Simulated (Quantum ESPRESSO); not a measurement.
Here is a Quantum ESPRESSO 7.5 calculation.

Contents of pw.in:

```
&CONTROL
  calculation = 'scf'
  prefix = 'pwscf'
  outdir = './tmp'
  pseudo_dir = './pseudo'
  tprnfor = .true.
  tstress = .true.
  disk_io = 'low'
/
&SYSTEM
  ibrav = 0
  celldm(1) = 8
  nat = 6
  ntyp = 2
  ecutwfc = 88
  nbnd = 42
  input_dft = 'r2scan'
  occupations = 'smearing'
  smearing = 'fd'
  degauss = 0.00367493
  nosym = .true.
/
&ELECTRONS
  conv_thr = 1d-08
  electron_maxstep = 120
  mixing_beta = 0.5
/
ATOMIC_SPECIES
Cu    63.5460 Cu_ONCV_PBE-1.2.upf
O     15.9990 O_ONCV_PBE-1.2.upf
CELL_PARAMETERS alat
  0.3336819336923  -1.2308605918394   0.0000000000000
  0.3336819336923   1.2308605918394   0.0000000000000
  0.0000000000000   0.0000000000000   1.0259852253908
ATOMIC_POSITIONS crystal
Cu     0.1672530000    0.8327470000    0.7500000000
Cu     0.8327470000    0.1672530000    0.2500000000
O      0.7889700000    0.2110300000    0.7500000000
O      0.2110300000    0.7889700000    0.2500000000
O      0.5514860000    0.4485140000    0.7500000000
O      0.4485140000    0.5514860000    0.2500000000
K_POINTS automatic
6 6 3 0 0 0
```

The input bands.in:

```
&CONTROL
  calculation = 'bands'
  prefix = 'pwscf'
  outdir = './tmp'
  pseudo_dir = './pseudo'
  disk_io = 'low'
  verbosity = 'high'
/
&SYSTEM
  ibrav = 0
  celldm(1) = 8
  nat = 6
  ntyp = 2
  ecutwfc = 88
  nbnd = 42
  input_dft = 'r2scan'
  occupations = 'smearing'
  smearing = 'fd'
  degauss = 0.00367493
  nosym = .true.
/
&ELECTRONS
  conv_thr = 1d-08
  electron_maxstep = 120
  mixing_beta = 0.5
  diago_full_acc = .true.
  startingwfc = 'random'
/
ATOMIC_SPECIES
Cu    63.5460 Cu_ONCV_PBE-1.2.upf
O     15.9990 O_ONCV_PBE-1.2.upf
CELL_PARAMETERS alat
  0.3336819336923  -1.2308605918394   0.0000000000000
  0.3336819336923   1.2308605918394   0.0000000000000
  0.0000000000000   0.0000000000000   1.0259852253908
ATOMIC_POSITIONS crystal
Cu     0.1672530000    0.8327470000    0.7500000000
Cu     0.8327470000    0.1672530000    0.2500000000
O      0.7889700000    0.2110300000    0.7500000000
O      0.2110300000    0.7889700000    0.2500000000
O      0.5514860000    0.4485140000    0.7500000000
O      0.4485140000    0.5514860000    0.2500000000
K_POINTS crystal
60
 0.0000000000  0.0000000000  0.0000000000 1
 0.0383390458  0.0383390458  0.0000000000 1
 0.0766780917  0.0766780917  0.0000000000 1
 0.1150171375  0.1150171375  0.0000000000 1
 0.1533561834  0.1533561834  0.0000000000 1
 0.1916952292  0.1916952292  0.0000000000 1
 0.2300342751  0.2300342751  0.0000000000 1
 0.2683733209  0.2683733209  0.0000000000 1
 0.0000000000  0.5000000000  0.0000000000 1
 0.0000000000  0.5000000000  0.1250000000 1
 0.0000000000  0.5000000000  0.2500000000 1
 0.0000000000  0.5000000000  0.3750000000 1
 0.0000000000  0.5000000000  0.5000000000 1
 0.2683733209  0.2683733209  0.5000000000 1
 0.2300342751  0.2300342751  0.5000000000 1
 0.1916952292  0.1916952292  0.5000000000 1
 0.1533561834  0.1533561834  0.5000000000 1
 0.1150171375  0.1150171375  0.5000000000 1
 0.0766780917  0.0766780917  0.5000000000 1
 0.0383390458  0.0383390458  0.5000000000 1
 0.0000000000  0.0000000000  0.5000000000 1
 0.0000000000  0.0000000000  0.3750000000 1
 0.0000000000  0.0000000000  0.2500000000 1
 0.0000000000  0.0000000000  0.1250000000 1
 0.0000000000  0.0000000000  0.0000000000 1
-0.1250000000  0.1250000000  0.0000000000 1
-0.2500000000  0.2500000000  0.0000000000 1
-0.3750000000  0.3750000000  0.0000000000 1
-0.5000000000  0.5000000000  0.0000000000 1
-0.4669104744  0.5330895256  0.0000000000 1
-0.4338209488  0.5661790512  0.0000000000 1
-0.4007314233  0.5992685767  0.0000000000 1
-0.3676418977  0.6323581023  0.0000000000 1
-0.3345523721  0.6654476279  0.0000000000 1
-0.3014628465  0.6985371535  0.0000000000 1
-0.2683733209  0.7316266791  0.0000000000 1
-0.2683733209  0.7316266791  0.1000000000 1
-0.2683733209  0.7316266791  0.2000000000 1
-0.2683733209  0.7316266791  0.3000000000 1
-0.2683733209  0.7316266791  0.4000000000 1
-0.2683733209  0.7316266791  0.5000000000 1
-0.2973266558  0.7026733442  0.5000000000 1
-0.3262799907  0.6737200093  0.5000000000 1
-0.3552333256  0.6447666744  0.5000000000 1
-0.3841866605  0.6158133395  0.5000000000 1
-0.4131399954  0.5868600046  0.5000000000 1
-0.4420933302  0.5579066698  0.5000000000 1
-0.4710466651  0.5289533349  0.5000000000 1
-0.5000000000  0.5000000000  0.5000000000 1
-0.5000000000  0.5000000000  0.4166666667 1
-0.5000000000  0.5000000000  0.3333333333 1
-0.5000000000  0.5000000000  0.2500000000 1
-0.5000000000  0.5000000000  0.1666666667 1
-0.5000000000  0.5000000000  0.0833333333 1
-0.5000000000  0.5000000000  0.0000000000 1
 0.0000000000  0.0000000000  0.5000000000 1
-0.1250000000  0.1250000000  0.5000000000 1
-0.2500000000  0.2500000000  0.5000000000 1
-0.3750000000  0.3750000000  0.5000000000 1
-0.5000000000  0.5000000000  0.5000000000 1
```

Potentials or basis: SG15 PBE 1.2.

Run with:

```bash
$ OMP_NUM_THREADS=1 mpirun -n 4 pw.x -nk 2 -in pw.in > pw.out
$ OMP_NUM_THREADS=1 mpirun -n 4 pw.x -nk 4 -in bands.in > bands.out
```

Task: Estimate the pressure.

Result: -8.2 GPa.

Task: What does it give for the band gap on the k mesh?

Result: None (metal or under the smearing width).

Levels at the corners of the path, in eV from the Fermi level:
| point | band 28 | band 29 | band 30 | band 31 | band 32 | band 33 | band 34 | band 35 |
| --- | --- | --- | --- | --- | --- | --- | --- | --- |
| Γ | -1.38 | -1.09 | -1.07 | -0.59 | -0.03 | 1.10 | 1.39 | 6.57 |
| X | -1.90 | -1.80 | -1.74 | -1.28 | 0.38 | 0.70 | 0.70 | 10.84 |
| S | -1.94 | -1.86 | -1.67 | -1.37 | 0.40 | 0.73 | 0.82 | 11.03 |
| R | -2.88 | -0.77 | -0.77 | 0.29 | 0.29 | 0.88 | 0.88 | 10.84 |
| A | -2.90 | -0.77 | -0.77 | 0.26 | 0.26 | 0.83 | 0.83 | 10.87 |
| Z | -1.66 | -1.00 | -1.00 | 0.33 | 0.33 | 1.25 | 1.25 | 9.28 |
| Γ | -1.38 | -1.09 | -1.07 | -0.59 | -0.03 | 1.10 | 1.39 | 6.57 |
| Y | -1.56 | -1.26 | -1.20 | -0.94 | 0.42 | 1.25 | 1.39 | 8.21 |
| X1 | -1.90 | -1.80 | -1.74 | -1.28 | 0.38 | 0.70 | 0.70 | 10.84 |
| A1 | -2.90 | -0.77 | -0.77 | 0.26 | 0.26 | 0.83 | 0.83 | 10.87 |
| T | -1.96 | -0.51 | -0.51 | 0.09 | 0.09 | 1.35 | 1.35 | 10.15 |
| Y | -1.56 | -1.26 | -1.20 | -0.94 | 0.42 | 1.25 | 1.39 | 8.21 |
| Z | -1.66 | -1.00 | -1.00 | 0.33 | 0.33 | 1.25 | 1.25 | 9.28 |
| T | -1.96 | -0.51 | -0.51 | 0.09 | 0.09 | 1.35 | 1.35 | 10.15 |

Caveat: the k mesh is coarse (spacing up to 0.48 Å⁻¹), so the values aren't converged; the potentials were made for another functional, which shifts forces and pressure; the run has no spin polarisation; semilocal functionals often make such compounds metallic where correlation or magnetic order opens a gap, which also shifts bond lengths. With open d or f shells a metallic result of r2SCAN can be an artefact of self-interaction; +U or a hybrid may open a gap.

The r2SCAN band structure behind this (6 atoms in its input) needed 8.3 min on 4 MPI ranks of Intel Xeon 6975P-C (Granite Rapids). The host was shared with other jobs.
